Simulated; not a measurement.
# Si on a Ti(111) slab cut from the Fm-3m phase: a probe moved over the surface at fixed height

Aim: map the energy of Si on a Ti(111) slab cut from the Fm-3m phase (12 atoms of substrate and one adsorbate in a 2 × 2 cell) over two coordinates, and find its wells, ridges and stiffness.

Program: an electronic-structure code. Level of theory: DFT PBE+D3(BJ), scalar-relativistic, plane waves, PAW. These are calculated values, not measurements.

2 further runs of the same task are left out: 2 set aside as unsound or not needed.

## Step 1: The system as given

It takes space group Fm-3m (No. 225, cubic). Conventional cell: a = 4.038 Å, b = 4.038 Å, c = 4.038 Å, α = 90.00°, β = 90.00°, γ = 90.00°. Ti (site symmetry m-3m) is surrounded by 12 Ti at 2.85 Å.

As a file:

```cif
data_structure
_symmetry_space_group_name_H-M 'Fm-3m'
_symmetry_Int_Tables_number 225
_cell_length_a 4.0376
_cell_length_b 4.0376
_cell_length_c 4.0376
_cell_angle_alpha 90.000
_cell_angle_beta 90.000
_cell_angle_gamma 90.000
_cell_volume 65.82
loop_
_atom_site_label
_atom_site_type_symbol
_atom_site_symmetry_multiplicity
_atom_site_Wyckoff_symbol
_atom_site_fract_x
_atom_site_fract_y
_atom_site_fract_z
_atom_site_occupancy
Ti1 Ti 4 a 0.00000 0.00000 0.00000 1
```

It is the result of an earlier relaxation at this level (volume 16.45 Å³/atom; gap on the mesh: none (metal)).

## Step 2: The grid

Atoms count from 1 in the order of the input.

Si is moved over the surface cell at a fixed height above a rigid substrate; the origin of the map has the adsorbate above Ti9; the height is held at 3.10 Å.

The axes are (1) position of Si13 along the first surface vector, from above Ti9: 6 values from 0.000 to 0.833, periodic; (2) position of Si13 along the second surface vector, from above Ti9: 6 values from 0.000 to 0.833, periodic.

Nothing else is relaxed. Points are written as (first, second).

The two vectors of the plane (Å): (2.855, 0.000, 0.000); (-1.427, 2.473, 0.000).

Of the runs on the grid, 8 are shown in the steps below; the others differ only in the two coordinates.

## Step 3: Grid point (0/6, 0/6) of the map's two axes

A dipole layer in the vacuum cancels the field that periodic copies would set up if the slab's two faces differ.

input.yaml reads:

```yaml
crystal:
  lattice:
    - [5.7099611434, 0.0, 0.0]
    - [-2.8549805717, 4.9449714048, 0.0]
    - [0.0, 0.0, 21.5932633302]
  atoms:
    - { symbol: Ti, position: [0.3333333333, 0.1666666667, 0.1852429593] }
    - { symbol: Ti, position: [0.3333333333, 0.6666666667, 0.1852429593] }
    - { symbol: Ti, position: [0.8333333333, 0.1666666667, 0.1852429593] }
    - { symbol: Ti, position: [0.8333333333, 0.6666666667, 0.1852429593] }
    - { symbol: Ti, position: [0.1666666667, 0.3333333333, 0.2894365806] }
    - { symbol: Ti, position: [0.1666666667, 0.8333333333, 0.2894365806] }
    - { symbol: Ti, position: [0.6666666667, 0.3333333333, 0.2894365806] }
    - { symbol: Ti, position: [0.6666666667, 0.8333333333, 0.2894365806] }
    - { symbol: Ti, position: [0.0, 0.0, 0.3933293083] }
    - { symbol: Ti, position: [0.0, 0.5, 0.3933293083] }
    - { symbol: Ti, position: [0.5, 0.0, 0.3933293083] }
    - { symbol: Ti, position: [0.5, 0.5, 0.3933293083] }
    - { symbol: Si, position: [0.0, 0.0, 0.5368926018] }
basis:
  ecutwfc: 420
kpoints:
  mp_grid: { grid: [6, 6, 1] }
hamiltonian:
  xc: pbe
  pseudopotentials: { kind: paw, paw: { folder: soft_1 } }
  dispersion: d3bj
scf:
  occupations: { method: gaussian, width: 0.1 }
output:
  forces: true
  eigenvalues: true
efield:
  axis: 3
  dipole_correction: true
  ramp_width: 0.04
```

Started as:

```bash
$ dft run input.yaml --threads 2 --pin off --max-ram 6144MiB --backend cpu --events-out ev --progress --plain --runs-dir out
```

What it wrote (excerpt; [...] marks lines left out):

```text
Warning: RAYON_NUM_THREADS=2 ignored (pool sized by the plan → 2); use --threads N
[...]
Pseudopotentials: kind: paw
Pseudopotential: Ti, paw, valence charge 12, recommended cutoff 420 eV (normal), <dir>
Pseudopotential: Si, paw, valence charge 4, recommended cutoff 420 eV (normal), <dir>
Functional definition: PBE
[...]
Crystal: 13 atoms, lattice volume = 609.699 Å³
Basis set: ecut = 420 eV, 11989 PW (Γ), exchange–correlation on 80×80×300 points (8 copies of the dense FFT grid, shifted against one another)
Bands: 89, of which v1, the nominal top of the filled ones, is band 74 counted from 1 (73 counted from 0)
Symmetry: 6 space group operations
Space group: P3m1 (ITA 156), of the structure as read, at distance tolerance 8.5e-5 Å
[...]
Fermi energy:    1.992040 eV
Dipole field:    D = 0.007014 V/Å  (p = 0.023632 e·Å, saw-weighted, corrected)
Work function:   Φ+ = 4.5117 eV   Φ− = 4.6631 eV
Levels:          The Fermi level and band energies are counted from a zero that moves with the ramp; work functions are not
[...]
--- Forces (eV/Å), atoms counted from 1 ---
  atom   1  Ti    -0.01070514    -0.00618062     0.04901443
  atom   2  Ti     0.00000000    -0.00000000     0.07593413
  atom   3  Ti     0.01070514    -0.00618062     0.04901443
  atom   4  Ti     0.00000000     0.01236123     0.04901443
  atom   5  Ti     0.00000000     0.07819649    -0.24927900
  atom   6  Ti     0.06772015    -0.03909825    -0.24927900
  atom   7  Ti     0.00000000     0.00000000    -0.19738889
  atom   8  Ti    -0.06772015    -0.03909825    -0.24927900
[...]
--- Band table (eV; the first three rows and the last of 7) ---
[...]
```

Wall time 11 s (2 threads of AMD EPYC 9R45 (Zen 5), shared host); peak memory 1 GiB.

Read from this run: work function 4.51 eV (top face), 4.66 eV (bottom face); dipole along +c 0.024 e·Å per cell.

## Step 4: Grid point (0/6, 2/6) of the map's two axes

Changes to input.yaml since step 3:

```diff
@@ -18,3 +18,3 @@
     - { symbol: Ti, position: [0.5, 0.5, 0.3933293083] }
-    - { symbol: Si, position: [0.0, 0.0, 0.5368926018] }
+    - { symbol: Si, position: [0.0, 0.1666666667, 0.5368926018] }
 basis:
@@ -32,2 +32,6 @@
   eigenvalues: true
+  write_density: true
+  write_potential: true
+  elf: true
+  volumetric_format: npy
 efield:
```

Started as:

```bash
$ dft run input.yaml --threads 2 --pin off --max-ram 6144MiB --backend cpu --events-out ev --progress --plain --runs-dir out
```

What it wrote:

```text
[... 39 lines left out ...]
SCF 1 converged in 13 iterations: F = -30627.852910 eV  dr2 = 2.93e-8
WARN: The output density's exchange-correlation potential varies sharply where the density is thin. Do not read a vacuum level from v_tot or v_xc, or from such a field of the output density. On a cell that repeats whose density bears no net charge and no dipole along the vacuum's axis use v_es (v_loc + v_h of the components); under efield.dipole_correction with no amplitude use v_es + v_field, which holds any external_charges[].barrier, or the levels of the report's work_function block, which leave it out; under a non-zero efield.amplitude the vacuum is tilted and has no level; on a cell that repeats and bears such a dipole with no correction it is tilted too, and efield.dipole_correction with no amplitude gives each side of its ramp a level where efield: is served; in a cell that repeats whose density bears a net charge (total_charge, or a fill off its count) it is curved and has none; of a slab under crystal.periodic whose density bears no net charge use v_es, which has a level on each side, short of where the two are joined; of another it falls or rises all the way out and has none; of a slab beside external_charges read slab_vacuum_level instead, which it has where they leave it neutral. The grid or the basis barely resolves most such structure, and the values can differ between equally converged runs; as a rule a tighter scf.convergence.dr2_threshold does not remove it. Where the density itself ripples (under the LDA too) a higher basis.ecutwfc lessens it. The files hold the spikes' plane waves up to the density's cutoff. Files: v_tot_of_output_density and the like, and their columns of v_z.tsv (output.write_potential); v_xc_of_output_density and the like, and their columns of v_comp_z.tsv (output.write_potential_components). Measured: with its Gaussian average of σ = 0.25 Å subtracted twice, the exchange-correlation potential is over 0.1 eV at 1207 of the grid points where the equally averaged density (valence and model cores) is under 1e-3 e/Å³, and 0.393 eV at the most among them, at an averaged density of 1.1e-7 e/Å³. The input density's (outcome.potential() and, of a run that writes arrays, v_tot and v_xc) is over 0.1 eV, so measured, at 642 points of its own thin density, 0.336 eV at the most. See output.write_potential in the manual, Limitations
SCF converged after 13 iterations
Free energy (F): -30627.852910 eV
Harris-Foulkes:  -30627.852910 eV  (|F-HF|=1.86e-8)
Internal energy: -30627.734107 eV  (E = F + TS)
E sigma→0 (E₀):  -30627.793509 eV
Entropy (-TS):   -0.118803 eV (-9.139 meV/atom)
Fermi energy:    1.997514 eV
Dipole field:    D = 0.006805 V/Å  (p = 0.022927 e·Å, saw-weighted, corrected)
Work function:   Φ+ = 4.5136 eV   Φ− = 4.6605 eV
Levels:          The Fermi level and band energies are counted from a zero that moves with the ramp; work functions are not
--- Per-component energies (eV) ---
  E_band       = -3517.290547
  E_kinetic    = 3418.938759
  E_local      = -126184.605490  (includes V_loc(G=0)·N_el)
  E_nonlocal   = 754.902316
  E_hartree    = 61186.358893
  E_xc         = -1443.533396
  E_vxc        = -1783.714318  (∫ρ·V_xc dr)
  E_paw        = -13021.739917  (= ΣΔE_a)
  E_vpaw       = -2096.915260  (= ΣTr[D̂ρ^β])
  E_aug_tail   = -0.000848  (compensation charges beyond the density's cutoff)
  E_efield     = 0.000078  (sawtooth field / dipole correction)
  E_vefield    = 1.414540  (∫n·V_field dr)
  E_ewald      = 44667.488476
  E_disp       = -5.542978  (pairwise vdW)
  E_smearing   = -0.118803  (= −TS)
  E_closure    = 0.000000  (closes the sum)
  Σ components = -30627.852910   (vs F -30627.852910, Δ=0.00e0)
--- Forces (eV/Å), atoms counted from 1 ---
  atom   1  Ti     0.00598522    -0.01700197     0.05739780
  atom   2  Ti     0.00134789     0.01184915     0.07305646
  atom   3  Ti    -0.00653571    -0.01580430     0.04553403
  atom   4  Ti     0.00143089     0.01115938     0.04998149
  atom   5  Ti     0.03661108     0.07491710    -0.26914620
  atom   6  Ti     0.03209499    -0.01691445    -0.24300102
  atom   7  Ti    -0.02266191     0.01475779    -0.20342148
  atom   8  Ti    -0.03522669    -0.04787692    -0.22519877
  atom   9  Ti    -0.18885026     0.29671570     1.00858244
  atom  10  Ti     0.20042893    -0.24844745     0.81172015
  atom  11  Ti     0.13816772     0.04606741     0.70065743
  atom  12  Ti    -0.21798219    -0.06272117     0.71828456
  atom  13  Si     0.05519227    -0.04669954    -2.52450849
  max |Σ_I F_I| component: 6.16e-5 eV/Å
--- Band table (eV; the first three rows and the last of 20) ---
  k-point 0: bands = ["-54.8027", "-54.7239", "-54.7121", "-54.6947", "-54.6402", "-54.6174", "-54.6143", "-54.6119", "-54.4424", "-54.3591", "-54.3552", "-54.3502", "-31.3691", "-31.3543", "-31.3456", "-31.2929", "-31.2760", "-31.2732", "-31.2694", "-31.2044", "-31.1948", "-31.1769", "-31.0590", "-30.9872", "-30.9767", "-30.9333", "-30.8659", "-30.8545", "-30.8472", "-30.8003", "-30.8001", "-30.7982", "-30.7973", "-30.7956", "-30.7910", "-30.7051", "-30.7019", "-30.6538", "-30.6527", "-30.5963", "-30.5916", "-30.5861", "-30.5500", "-30.5105", "-30.5080", "-30.5038", "-30.3818", "-30.3806", "-4.5107", "-3.6135", "-2.2204", "-1.0433", "-0.5917", "-0.5861", "-0.5776", "-0.3836", "-0.3714", "-0.3683", "0.0621", "0.0756", "0.0797", "0.2957", "0.3013", "0.3034", "0.9874", "1.0185", "1.0399", "1.3858", "1.8947", "2.1154", "2.1780", "2.3216", "2.3888", "2.4750", "2.5455", "2.6423", "2.7219", "2.7259", "2.7374", "2.7761", "2.8007", "2.9309", "2.9323", "2.9349", "2.9529", "2.9532", "2.9834", "2.9835", "3.1423"]
  k-point 1: bands = ["-54.7960", "-54.7180", "-54.7154", "-54.6947", "-54.6425", "-54.6226", "-54.6159", "-54.6126", "-54.4366", "-54.3629", "-54.3554", "-54.3520", "-31.3408", "-31.3312", "-31.3146", "-31.2790", "-31.2516", "-31.2507", "-31.2345", "-31.1891", "-31.1802", "-31.1580", "-31.0565", "-30.9992", "-30.9834", "-30.9482", "-30.8853", "-30.8774", "-30.8417", "-30.8268", "-30.8251", "-30.7896", "-30.7880", "-30.7860", "-30.7784", "-30.7470", "-30.7135", "-30.7009", "-30.6630", "-30.5900", "-30.5866", "-30.5793", "-30.5420", "-30.5288", "-30.5285", "-30.4979", "-30.4194", "-30.3892", "-4.4779", "-3.4195", "-2.0318", "-0.8582", "-0.6667", "-0.4806", "-0.4777", "-0.4446", "-0.2783", "-0.2700", "0.1900", "0.2420", "0.2479", "0.3927", "0.4021", "0.4070", "1.0197", "1.0546", "1.0812", "1.3762", "1.8750", "1.8862", "2.0390", "2.2400", "2.3012", "2.3931", "2.4064", "2.4787", "2.5986", "2.6389", "2.6500", "2.6805", "2.8037", "2.8433", "2.8592", "2.8746", "2.9511", "2.9823", "3.0012", "3.0349", "3.0509"]
  k-point 2: bands = ["-54.7779", "-54.7309", "-54.6970", "-54.6948", "-54.6471", "-54.6420", "-54.6162", "-54.6128", "-54.4207", "-54.3775", "-54.3557", "-54.3531", "-31.2819", "-31.2749", "-31.2449", "-31.2269", "-31.1978", "-31.1968", "-31.1618", "-31.1476", "-31.1283", "-31.1131", "-31.0528", "-31.0213", "-31.0058", "-30.9845", "-30.9362", "-30.9294", "-30.8867", "-30.8860", "-30.8593", "-30.8174", "-30.8161", "-30.7628", "-30.7611", "-30.7555", "-30.7404", "-30.7317", "-30.6899", "-30.5933", "-30.5903", "-30.5688", "-30.5660", "-30.5623", "-30.5382", "-30.5175", "-30.4753", "-30.4124", "-4.4165", "-2.8601", "-1.5140", "-1.2026", "-0.4800", "-0.3634", "-0.2325", "-0.2312", "-0.0124", "-0.0077", "0.3528", "0.6492", "0.6594", "0.6689", "0.6851", "0.6951", "1.1020", "1.1510", "1.1874", "1.2929", "1.5859", "1.6798", "1.7328", "1.8526", "1.8775", "2.0368", "2.0683", "2.1581", "2.2811", "2.4001", "2.4149", "2.4390", "2.5025", "2.5910", "2.5983", "2.6838", "2.8482", "2.8834", "2.9414", "3.0032", "3.0651"]
  k-point 19: bands = ["-54.7669", "-54.7318", "-54.7058", "-54.6703", "-54.6695", "-54.6459", "-54.6146", "-54.6144", "-54.4025", "-54.3949", "-54.3590", "-54.3506", "-31.2554", "-31.2266", "-31.2152", "-31.1914", "-31.1664", "-31.1584", "-31.1284", "-31.1083", "-31.0832", "-31.0574", "-31.0460", "-31.0141", "-31.0112", "-30.9959", "-30.9681", "-30.9617", "-30.9600", "-30.9401", "-30.9269", "-30.9163", "-30.8013", "-30.7596", "-30.7350", "-30.7339", "-30.7266", "-30.7252", "-30.6425", "-30.6358", "-30.6211", "-30.6207", "-30.5742", "-30.5629", "-30.5495", "-30.5430", "-30.4515", "-30.4375", "-4.3870", "-2.0480", "-2.0369", "-0.8797", "-0.8417", "-0.0784", "-0.0712", "0.1584", "0.1715", "0.1772", "0.2028", "0.9003", "0.9159", "0.9195", "0.9262", "1.0175", "1.0358", "1.2547", "1.2770", "1.3656", "1.4746", "1.5091", "1.5176", "1.6225", "1.6650", "1.7148", "1.8074", "1.9618", "1.9686", "1.9996", "2.0179", "2.2340", "2.2699", "2.4678", "2.5323", "2.6322", "2.7261", "2.7363", "2.8128", "2.9487", "3.0970"]
```

Run time: 33 s. Hardware: 2 threads of AMD EPYC 9R45 (Zen 5), shared host; peak memory 1.5 GiB.

Read from this run: work function 4.51 eV (top face), 4.66 eV (bottom face); dipole along +c 0.023 e·Å per cell.

Density in a lattice plane of the grid's cell (edges 5.71 and 21.59 Å, at 0.167 of the third edge), which holds Ti and Si.

Ten even steps from ' ' (0.00 e/Å³) to '@' (8.54 e/Å³):
```
            
            
            
            
            
            
            
            
            
            
            
            
            
            
            
    @@    @@
    ..    ..
            
            
            
```
Columns run along the first of these edges and rows up along the second, over one cell in 6 and 20 even steps from the bottom left corner. Atoms in the plane (fractional): Ti at (0.33, 0.19), Ti at (0.83, 0.19), Si at (1.00, 0.54).

ELF in the same plane.

Values, 12 rows by 6 columns:
```
0.00 0.00 0.00 0.00 0.00 0.00
0.00 0.00 0.00 0.00 0.00 0.00
0.00 0.00 0.00 0.00 0.00 0.00
0.26 0.14 0.01 0.00 0.01 0.15
0.97 0.91 0.25 0.00 0.25 0.91
0.78 0.73 0.34 0.12 0.27 0.73
0.11 0.10 0.47 0.12 0.11 0.44
0.27 0.27 0.69 0.28 0.27 0.69
0.22 0.23 0.57 0.23 0.23 0.57
0.13 0.15 0.74 0.16 0.16 0.74
0.23 0.23 0.10 0.23 0.23 0.10
0.01 0.01 0.00 0.01 0.01 0.00
```
Columns run along the first of these edges and rows up along the second, over one cell in 6 and 12 even steps from the bottom left corner. Atoms in the plane (fractional): Ti at (0.33, 0.19), Ti at (0.83, 0.19), Si at (1.00, 0.54).

Both are smooth fields of the valence electrons: close to the nuclei they are not physical.

Outside the cores ELF peaks at 0.97 beside Si, off the lines to its neighbours, 1.0 Å from Si; 0.82 in the shell around Si, 1.0 Å from Si; 0.77 between the atoms, 1.6 Å from Ti.

## Step 5: Grid point (4/6, 2/6) of the map's two axes

Changes to input.yaml since step 4:

```diff
@@ -18,3 +18,3 @@
     - { symbol: Ti, position: [0.5, 0.5, 0.3933293083] }
-    - { symbol: Si, position: [0.0, 0.1666666667, 0.5368926018] }
+    - { symbol: Si, position: [0.3333333333, 0.1666666667, 0.5368926018] }
 basis:
@@ -32,6 +32,2 @@
   eigenvalues: true
-  write_density: true
-  write_potential: true
-  elf: true
-  volumetric_format: npy
 efield:
```

Started as:

```bash
$ dft run input.yaml --threads 2 --pin off --max-ram 6144MiB --backend cpu --events-out ev --progress --plain --runs-dir out
```

What it wrote (excerpt; [...] marks lines left out):

```text
[...]
SCF converged after 13 iterations
Free energy (F): -30627.811335 eV
[...]
E sigma→0 (E₀):  -30627.754477 eV
Entropy (-TS):   -0.113716 eV (-8.747 meV/atom)
Fermi energy:    1.999438 eV
Dipole field:    D = 0.006681 V/Å  (p = 0.022509 e·Å, saw-weighted, corrected)
Work function:   Φ+ = 4.5156 eV   Φ− = 4.6598 eV
[...]
  atom   2  Ti    -0.00701997    -0.00405298     0.05720606
  atom   3  Ti     0.00000000     0.00810597     0.05720606
  atom   4  Ti     0.00701997    -0.00405298     0.05720606
  atom   5  Ti    -0.06143468     0.03546933    -0.22314030
  atom   6  Ti     0.00000000    -0.07093865    -0.22314030
  atom   7  Ti     0.06143468     0.03546933    -0.22314030
  atom   8  Ti     0.00000000     0.00000000    -0.26681103
[...]
--- Band table (eV; the first three rows and the last of 7) ---
[...]
```

It took 9 s on 2 threads of AMD EPYC 9R45 (Zen 5), shared host; peak memory 1 GiB.

Read from this run: work function 4.52 eV (top face), 4.66 eV (bottom face); dipole along +c 0.023 e·Å per cell.

## Step 6: Grid point (0/6, 1/6) of the map's two axes

Changes to input.yaml since step 5:

```diff
@@ -18,3 +18,3 @@
     - { symbol: Ti, position: [0.5, 0.5, 0.3933293083] }
-    - { symbol: Si, position: [0.3333333333, 0.1666666667, 0.5368926018] }
+    - { symbol: Si, position: [0.0, 0.0833333333, 0.5368926018] }
 basis:
```

Started as:

```bash
$ dft run input.yaml --threads 2 --pin off --max-ram 6144MiB --backend cpu --events-out ev --progress --plain --runs-dir out
```

What it wrote (excerpt; [...] marks lines left out):

```text
[...]
SCF converged after 13 iterations
Free energy (F): -30627.887161 eV
[...]
E sigma→0 (E₀):  -30627.825877 eV
Entropy (-TS):   -0.122568 eV (-9.428 meV/atom)
Fermi energy:    1.993731 eV
Dipole field:    D = 0.007007 V/Å  (p = 0.023610 e·Å, saw-weighted, corrected)
Work function:   Φ+ = 4.5118 eV   Φ− = 4.6631 eV
[...]
  atom   2  Ti     0.00154991     0.00244006     0.07539266
  atom   3  Ti     0.00461727    -0.01157736     0.04630432
  atom   4  Ti     0.00194697     0.01360110     0.05088956
  atom   5  Ti     0.01177449     0.08622835    -0.25796508
  atom   6  Ti     0.05106721    -0.03218348    -0.24412676
  atom   7  Ti    -0.00887065     0.01075819    -0.19923772
  atom   8  Ti    -0.05594414    -0.04654136    -0.24203737
[...]
--- Band table (eV; the first three rows and the last of 20) ---
[...]
```

Wall time 28 s (2 threads of AMD EPYC 9R45 (Zen 5), shared host); peak memory 1.4 GiB.

From the log: work function 4.51 eV (top face), 4.66 eV (bottom face); dipole along +c 0.024 e·Å per cell.

(Part 1 of 4 ends here.)
